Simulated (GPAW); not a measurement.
## LuPt3 in GPAW: convergence with smearing width (eV)

Crystal: LuPt3.

```
Pt Lu
1.0
     4.02700    0.00000    0.00000
     0.00000    4.02700    0.00000
     0.00000    0.00000    4.02700
Pt Lu
3 1
Direct
  0.50000 0.50000 0.00000
  0.50000 0.00000 0.50000
  0.00000 0.50000 0.50000
  0.00000 0.00000 0.00000
```

| Property | Result |
| --- | --- |
| Program | GPAW 26.7.0 |
| Task | convergence study |
| Functional | PBE |
| Potentials or basis | GPAW PAW data sets (gpaw-data 1.2.1) |
| Cutoff | 800 eV |
| Basis | pw |
| k mesh | 5 × 5 × 5 |
| Occupations | marzari-vanderbilt, width 0.5 eV |
| Spin | no spin polarisation |

These are the settings of the first run; the series varies smearing width (eV), with any setting tied to it.

Hardware: 1 thread of Arm Neoverse V2, with other jobs on the host.

**Question.** The values tried are 0.5, 0.3, 0.2, 0.15, 0.1, 0.05, 0.025, 0.01, loosest first. From which on does the pressure stay within 0.1 GPa of the tightest run that finished?

**Answer.** From 0.2 on.

```
smearing width (eV)  energy less the tightest run, at zero smearing (meV/atom)  pressure (GPa)  SCF cycles  CPU time (s)  peak memory (GiB)
                0.5                                                      10.62            8.64          11            44               0.24
                0.3                                                       2.83            9.08          11            44               0.24
                0.2                                                       1.23            9.16          11            45               0.24
               0.15                                                       0.67            9.17          11            45               0.24
                0.1                                                       0.17            9.17          11            45               0.24
               0.05                                                      -0.10            9.18          11            45               0.24
              0.025                                                      -0.08            9.19          11            46               0.24
               0.01                                                       0.00            9.19          11            46               0.24
```

Against the tightest run, the energy stays within 1 meV/atom from 0.15 on. Narrower smearing needs a denser k mesh, so at a fixed mesh the narrowest width isn't the most accurate. The tightest run that finished is the yardstick and may itself not be fully converged.

Caveat, for the tightest run too: one-centre terms of the f shell are cut off; this smearing can pin the Fermi level at a band edge. The run has no spin-orbit coupling, so splittings on Lu, Pt are missing.
